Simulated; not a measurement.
**The first electron to leave Cf³⁺**

Aim: remove one electron from each of the outer sub-shells of Cf³⁺ ([Rn] 5f9) in turn, let the ion relax, and find the cheapest removal. The parent's configuration is the lowest that an earlier search found at this level.

The numbers are computed with a radial shooting solver on a logarithmic mesh, Libxc functionals (scalar-relativistic Kohn-Sham, BLYP, spin-polarised, spherical densities, finite nucleus; open shells are filled with parallel spins first), except any that are marked as measured or tabulated.

5 further runs of the same task are left out: 1 that didn't finish, 4 set aside as unsound or not needed.

## (1) Starting point

* element: californium (Z = 98)
* charge: +3
* electrons: 95
* configuration: [Rn] 5f9
* nuclear rms radius: 5.8435 fm

The outer shells:

Cf³⁺
```
[Rn] core
5f [↑↓][↑↓][↑ ][↑ ][↑ ][↑ ][↑ ]
```

In the logs a row gives level, spin channel, occupation and eigenvalue; Etot, Ekin, Encl (electron-nucleus), Eh (Hartree) and Exc are energies, all in hartree; err is the last residual, it the number of iterations.

## (2) The parent, Cf³⁺

From an earlier run at this level the parent has E = -32912.805277 hartree and these outer levels (eV):

```
  level  occupation  energy (eV)
  5d up           5      -157.33
5d down           5      -154.27
  6s up           1      -85.499
6s down           1      -82.880
  6p up           3      -52.049
6p down           3      -50.190
  5f up           7      -33.886
5f down           2      -30.966
```

## (3) Remove 5f: [Rn] 5f8

Settings of this run:

```text
Z 98
configuration [Rn] 5f8
relativity scalar-relativistic
functional b88,lyp
spin polarised
nucleus finite rms 5.8435 fm
c 137.035999084
```

The log of the run:

```text
1s      1   1.0000       -4981.13248428
2s      1   1.0000        -956.11141859
2p      1   3.0000        -776.05580639
3s      1   1.0000        -247.52680757
3p      1   3.0000        -198.26481338
3d      1   5.0000        -159.52665295
4s      1   1.0000         -66.59257072
4p      1   3.0000         -50.53627199
4d      1   5.0000         -35.79230928
4f      1   7.0000         -20.69718596
5s      1   1.0000         -16.53780141
5p      1   3.0000         -11.42570740
5d      1   5.0000          -6.42723894
5f      1   7.0000          -1.84589864
6s      1   1.0000          -3.71377399
6p      1   3.0000          -2.43484923
1s      2   1.0000       -4981.13257382
2s      2   1.0000        -956.11039953
2p      2   3.0000        -776.05476680
3s      2   1.0000        -247.49538046
3p      2   3.0000        -198.23153384
3d      2   5.0000        -159.50037699
4s      2   1.0000         -66.57240683
4p      2   3.0000         -50.51952227
4d      2   5.0000         -35.77356606
4f      2   7.0000         -20.66719184
5s      2   1.0000         -16.44132898
5p      2   3.0000         -11.30290730
5d      2   5.0000          -6.28542883
5f      2   1.0000          -1.70932792
6s      2   1.0000          -3.59504784
6p      2   3.0000          -2.35024449
Etot -32911.38394861474
Ekin 39784.63056706518
Encl -84144.93532609283
Eh 11978.64786529153
Exc -529.7270548786172
err 8.179087051959995e-09
it 16
```

E − E(parent) = 38.676 eV.

## (4) Remove 6p: [Hg] 5f9 6p5

Settings, as their differences from step 3:

```diff
@@ -1,3 +1,3 @@
 Z 98
-configuration [Rn] 5f8
+configuration [Hg] 5f9 6p5
 relativity scalar-relativistic
```

The log of the run:

```text
1s      1   1.0000       -4981.04109351
2s      1   1.0000        -956.00007875
2p      1   3.0000        -775.94567173
3s      1   1.0000        -247.39402605
3p      1   3.0000        -198.13190298
3d      1   5.0000        -159.39483463
4s      1   1.0000         -66.46383581
4p      1   3.0000         -50.40853775
4d      1   5.0000         -35.66439341
4f      1   7.0000         -20.56623479
5s      1   1.0000         -16.40747671
5p      1   3.0000         -11.29866278
5d      1   5.0000          -6.30983947
5f      1   7.0000          -1.76419473
6s      1   1.0000          -3.66085930
6p      1   3.0000          -2.40518031
1s      2   1.0000       -4981.03933245
2s      2   1.0000        -955.99834098
2p      2   3.0000        -775.94343983
3s      2   1.0000        -247.36774312
3p      2   3.0000        -198.10404048
3d      2   5.0000        -159.37263011
4s      2   1.0000         -66.44587468
4p      2   3.0000         -50.39326964
4d      2   5.0000         -35.64740261
4f      2   7.0000         -20.54023342
5s      2   1.0000         -16.32627158
5p      2   3.0000         -11.19644967
5d      2   5.0000          -6.19027316
5f      2   2.0000          -1.63877007
6s      2   1.0000          -3.53826995
6p      2   2.0000          -2.30627111
Etot -32910.73371378934
Ekin 39783.51463192462
Encl -84153.5578221124
Eh 11989.206039362482
Exc -529.8965629640384
err 6.839136411330565e-09
it 16
```

E − E(parent) = 56.370 eV.

## (5) Remove 6s: [Xe] 4f14 5d10 5f9 6s1 6p6

Settings, as their differences from step 4:

```diff
@@ -1,3 +1,3 @@
 Z 98
-configuration [Hg] 5f9 6p5
+configuration [Xe] 4f14 5d10 5f9 6s1 6p6
 relativity scalar-relativistic
```

The log of the run:

```text
1s      1   1.0000       -4981.11066960
2s      1   1.0000        -956.06506402
2p      1   3.0000        -776.01005273
3s      1   1.0000        -247.45720390
3p      1   3.0000        -198.19498173
3d      1   5.0000        -159.45790383
4s      1   1.0000         -66.52801123
4p      1   3.0000         -50.47277187
4d      1   5.0000         -35.72863106
4f      1   7.0000         -20.63024664
5s      1   1.0000         -16.47132193
5p      1   3.0000         -11.36265807
5d      1   5.0000          -6.37297510
5f      1   7.0000          -1.81585916
6s      1   1.0000          -3.70408305
6p      1   3.0000          -2.43353282
1s      2   1.0000       -4981.10726546
2s      2   1.0000        -956.06230184
2p      2   3.0000        -776.00736623
3s      2   1.0000        -247.42965242
3p      2   3.0000        -198.16592663
3d      2   5.0000        -159.43460727
4s      2   1.0000         -66.50861446
4p      2   3.0000         -50.45588088
4d      2   5.0000         -35.70979008
4f      2   7.0000         -20.60228466
5s      2   1.0000         -16.38720885
5p      2   3.0000         -11.25602529
5d      2   5.0000          -6.24592787
5f      2   2.0000          -1.68314736
6s      2   0.0000          -3.57514190
6p      2   3.0000          -2.33816078
Etot -32909.5000087281
Ekin 39781.22547442767
Encl -84144.5291646546
Eh 11983.612398262296
Exc -529.8087167634741
err 8.07593791559074e-09
it 16
```

E − E(parent) = 89.941 eV.

## (6) Remove 5d: [Xe] 4f14 5d9 5f9 6s2 6p6

Settings of this run:

```text
Z 98
configuration [Xe] 4f14 5d9 5f9 6s2 6p6
relativity scalar-relativistic
functional b88,lyp
spin polarised
nucleus finite rms 5.8435 fm
c 137.035999084
```

The log of the run:

```text
1s      1   1.0000       -4981.34707228
2s      1   1.0000        -956.32006579
2p      1   3.0000        -776.26528714
3s      1   1.0000        -247.68317165
3p      1   3.0000        -198.42038393
3d      1   5.0000        -159.68858639
4s      1   1.0000         -66.74094600
4p      1   3.0000         -50.68329887
4d      1   5.0000         -35.93927180
4f      1   7.0000         -20.83990051
5s      1   1.0000         -16.65765838
5p      1   3.0000         -11.53205026
5d      1   5.0000          -6.51491898
5f      1   7.0000          -1.89521934
6s      1   1.0000          -3.73647711
6p      1   3.0000          -2.44562058
1s      2   1.0000       -4981.34693155
2s      2   1.0000        -956.30992066
2p      2   3.0000        -776.25619807
3s      2   1.0000        -247.65167726
3p      2   3.0000        -198.38695743
3d      2   5.0000        -159.65858303
4s      2   1.0000         -66.71474764
4p      2   3.0000         -50.66087547
4d      2   5.0000         -35.91378594
4f      2   7.0000         -20.80422003
5s      2   1.0000         -16.53980819
5p      2   3.0000         -11.38831374
5d      2   4.0000          -6.35737972
5f      2   2.0000          -1.75572572
6s      2   1.0000          -3.62794567
6p      2   3.0000          -2.37168375
Etot -32906.805270513156
Ekin 39779.918280266254
Encl -84124.2450883674
Eh 11966.98504874653
Exc -529.4635111585372
err 8.543421196200502e-09
it 16
```

E − E(parent) = 163.27 eV.

## (7) Ion rearranged (move 5f to 7s after a removal): [Rn] 5f7 7s1

Settings of this run:

```text
Z 98
configuration [Rn] 5f7 7s1
relativity scalar-relativistic
functional b88,lyp
spin polarised
nucleus finite rms 5.8435 fm
c 137.035999084
```

The log of the run:

```text
1s      1   1.0000       -4981.43600086
2s      1   1.0000        -956.42964331
2p      1   3.0000        -776.37338512
3s      1   1.0000        -247.86317114
3p      1   3.0000        -198.60132529
3d      1   5.0000        -159.86203350
4s      1   1.0000         -66.92315453
4p      1   3.0000         -50.86561402
4d      1   5.0000         -36.12176403
4f      1   7.0000         -21.02968496
5s      1   1.0000         -16.86719962
5p      1   3.0000         -11.75060933
5d      1   5.0000          -6.74116686
5f      1   7.0000          -2.11530358
6s      1   1.0000          -3.94585572
6p      1   3.0000          -2.62279265
7s      1   1.0000          -1.33104520
1s      2   1.0000       -4981.43539708
2s      2   1.0000        -956.42796187
2p      2   3.0000        -776.37171422
3s      2   1.0000        -247.82423381
3p      2   3.0000        -198.56012441
3d      2   5.0000        -159.82941670
4s      2   1.0000         -66.89787653
4p      2   3.0000         -50.84441932
4d      2   5.0000         -36.09802536
4f      2   7.0000         -20.99216213
5s      2   1.0000         -16.74756291
5p      2   3.0000         -11.59900155
5d      2   5.0000          -6.56666545
5f      2   0.0000          -1.94527225
6s      2   1.0000          -3.80102272
6p      2   3.0000          -2.51661889
7s      2   0.0000          -1.28373292
Etot -32910.84327007996
Ekin 39784.734586316146
Encl -84116.13508935328
Eh 11949.86839700135
Exc -529.3111640441814
err 9.315951191449839e-09
it 16
```

E − E(parent) = 53.389 eV.

## (8) Ion rearranged (move 5f to 7p after a removal): [Rn] 5f7 7p1

Settings, as their differences from step 7:

```diff
@@ -1,3 +1,3 @@
 Z 98
-configuration [Rn] 5f7 7s1
+configuration [Rn] 5f7 7p1
 relativity scalar-relativistic
```

The log of the run:

```text
1s      1   1.0000       -4981.49028286
2s      1   1.0000        -956.48352647
2p      1   3.0000        -776.42725050
3s      1   1.0000        -247.91701473
3p      1   3.0000        -198.65516774
3d      1   5.0000        -159.91588149
4s      1   1.0000         -66.97706208
4p      1   3.0000         -50.91947165
4d      1   5.0000         -36.17558969
4f      1   7.0000         -21.08350915
5s      1   1.0000         -16.92097633
5p      1   3.0000         -11.80422396
5d      1   5.0000          -6.79446392
5f      1   7.0000          -2.16732515
6s      1   1.0000          -3.99765029
6p      1   3.0000          -2.67076728
7p      1   1.0000          -1.02917415
1s      2   1.0000       -4981.48993748
2s      2   1.0000        -956.48201679
2p      2   3.0000        -776.42560248
3s      2   1.0000        -247.87811635
3p      2   3.0000        -198.61397407
3d      2   5.0000        -159.88329383
4s      2   1.0000         -66.95189504
4p      2   3.0000         -50.89844046
4d      2   5.0000         -36.15204055
4f      2   7.0000         -21.04613484
5s      2   1.0000         -16.80121717
5p      2   3.0000         -11.65262248
5d      2   5.0000          -6.62018980
5f      2   0.0000          -1.99792138
6s      2   1.0000          -3.85311718
6p      2   3.0000          -2.56726105
7p      2   0.0000          -0.98624056
Etot -32910.51160255618
Ekin 39784.186495867056
Encl -84110.30941283487
Eh 11944.85640685128
Exc -529.2450924396379
err 1.2555303459256396e-08
it 16
```

E − E(parent) = 62.414 eV.

## (9) Ion rearranged (move 5f to 6d after a removal): [Rn] 5f7 6d1

Settings, as their differences from step 8:

```diff
@@ -1,3 +1,3 @@
 Z 98
-configuration [Rn] 5f7 7p1
+configuration [Rn] 5f7 6d1
 relativity scalar-relativistic
```

The log of the run:

```text
1s      1   1.0000       -4981.35085697
2s      1   1.0000        -956.34143556
2p      1   3.0000        -776.28507328
3s      1   1.0000        -247.77664958
3p      1   3.0000        -198.51488217
3d      1   5.0000        -159.77528654
4s      1   1.0000         -66.83775656
4p      1   3.0000         -50.78021418
4d      1   5.0000         -36.03634854
4f      1   7.0000         -20.94440602
5s      1   1.0000         -16.78329020
5p      1   3.0000         -11.66659744
5d      1   5.0000          -6.65662901
5f      1   7.0000          -2.03399498
6s      1   1.0000          -3.86708472
6p      1   3.0000          -2.55394533
6d      1   1.0000          -1.37064030
1s      2   1.0000       -4981.35100934
2s      2   1.0000        -956.33913135
2p      2   3.0000        -776.28288413
3s      2   1.0000        -247.73788827
3p      2   3.0000        -198.47382962
3d      2   5.0000        -159.74245838
4s      2   1.0000         -66.81232671
4p      2   3.0000         -50.75897682
4d      2   5.0000         -36.01248902
4f      2   7.0000         -20.90679480
5s      2   1.0000         -16.66268836
5p      2   3.0000         -11.51446874
5d      2   5.0000          -6.48220965
5f      2   0.0000          -1.86176924
6s      2   1.0000          -3.71643897
6p      2   3.0000          -2.43767513
6d      2   0.0000          -1.30183110
Etot -32910.93100842557
Ekin 39784.50314416665
Encl -84123.81025976205
Eh 11957.832795988837
Exc -529.456688819013
err 1.9327238799076484e-08
it 15
```

E − E(parent) = 51.001 eV.

## (10) All runs together

```csv
case,final configuration,Δ-SCF (eV),−ε of the level emptied (eV)
remove 5f,[Rn] 5f8,38.676,30.966
ion rearranged (move 5f to 6d after a removal),[Rn] 5f7 6d1,51.001,-
ion rearranged (move 5f to 7s after a removal),[Rn] 5f7 7s1,53.389,-
remove 6p,[Hg] 5f9 6p5,56.370,50.190
ion rearranged (move 5f to 7p after a removal),[Rn] 5f7 7p1,62.414,-
remove 6s,[Xe] 4f14 5d10 5f9 6s1 6p6,89.941,82.880
remove 5d,[Xe] 4f14 5d9 5f9 6s2 6p6,163.27,154.27
```

The 5f electron leaves first, at 38.676 eV; the next cheapest, 6p, costs 56.370 eV. 5f is also the highest occupied level of the parent. NIST lists 37.7 eV (semi-empirical), between the same two configurations. Open shells are spherical and high-spin; term and fine-structure splittings are not resolved. Spin-orbit splitting is averaged out at the scalar-relativistic level.

Time and hardware: 8 timed runs behind this took 0.26 to 0.29 s of wall time each (median 0.27 s), on one thread (processor not recorded).
